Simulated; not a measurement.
Crystal: LiRh.

```
Rh Li
1.0
     2.65230    0.00000    0.00000
    -1.32615    2.29696    0.00000
     0.00000    0.00000    4.32660
Rh Li
1 1
Cartesian
  1.3262 0.7657 0.0000
  0.0000 0.0000 2.1633
```

The cell comes from a database or a generator and needn't be the stable form of this composition.

Program: an electronic-structure code. Alike in all runs: potentials or basis built-in PAW; cell as given; cutoff (eV) 420; smearing fermi-dirac 0.05 eV; the mesh is coarse, so values aren't converged. Hardware: 2 threads of Intel(R) Xeon(R) Processor @ 2.50GHz (Skylake/Cascade Lake), with other jobs on the host.

Task: Order these runs on this cell by their wall time, lowest first.
A. task single point; level B3LYP; spin off; k mesh 6 × 6 × 3
B. task band structure; level HSE06; spin off; k mesh 6 × 6 × 3; points for each segment of the path 4
C. task single point; level PBE0; spin SOC, no magnetisation; k mesh 5 × 5 × 3

Result: A (24 s), C (66 s), B (140 s).

Caveats: all runs use coarse meshes.
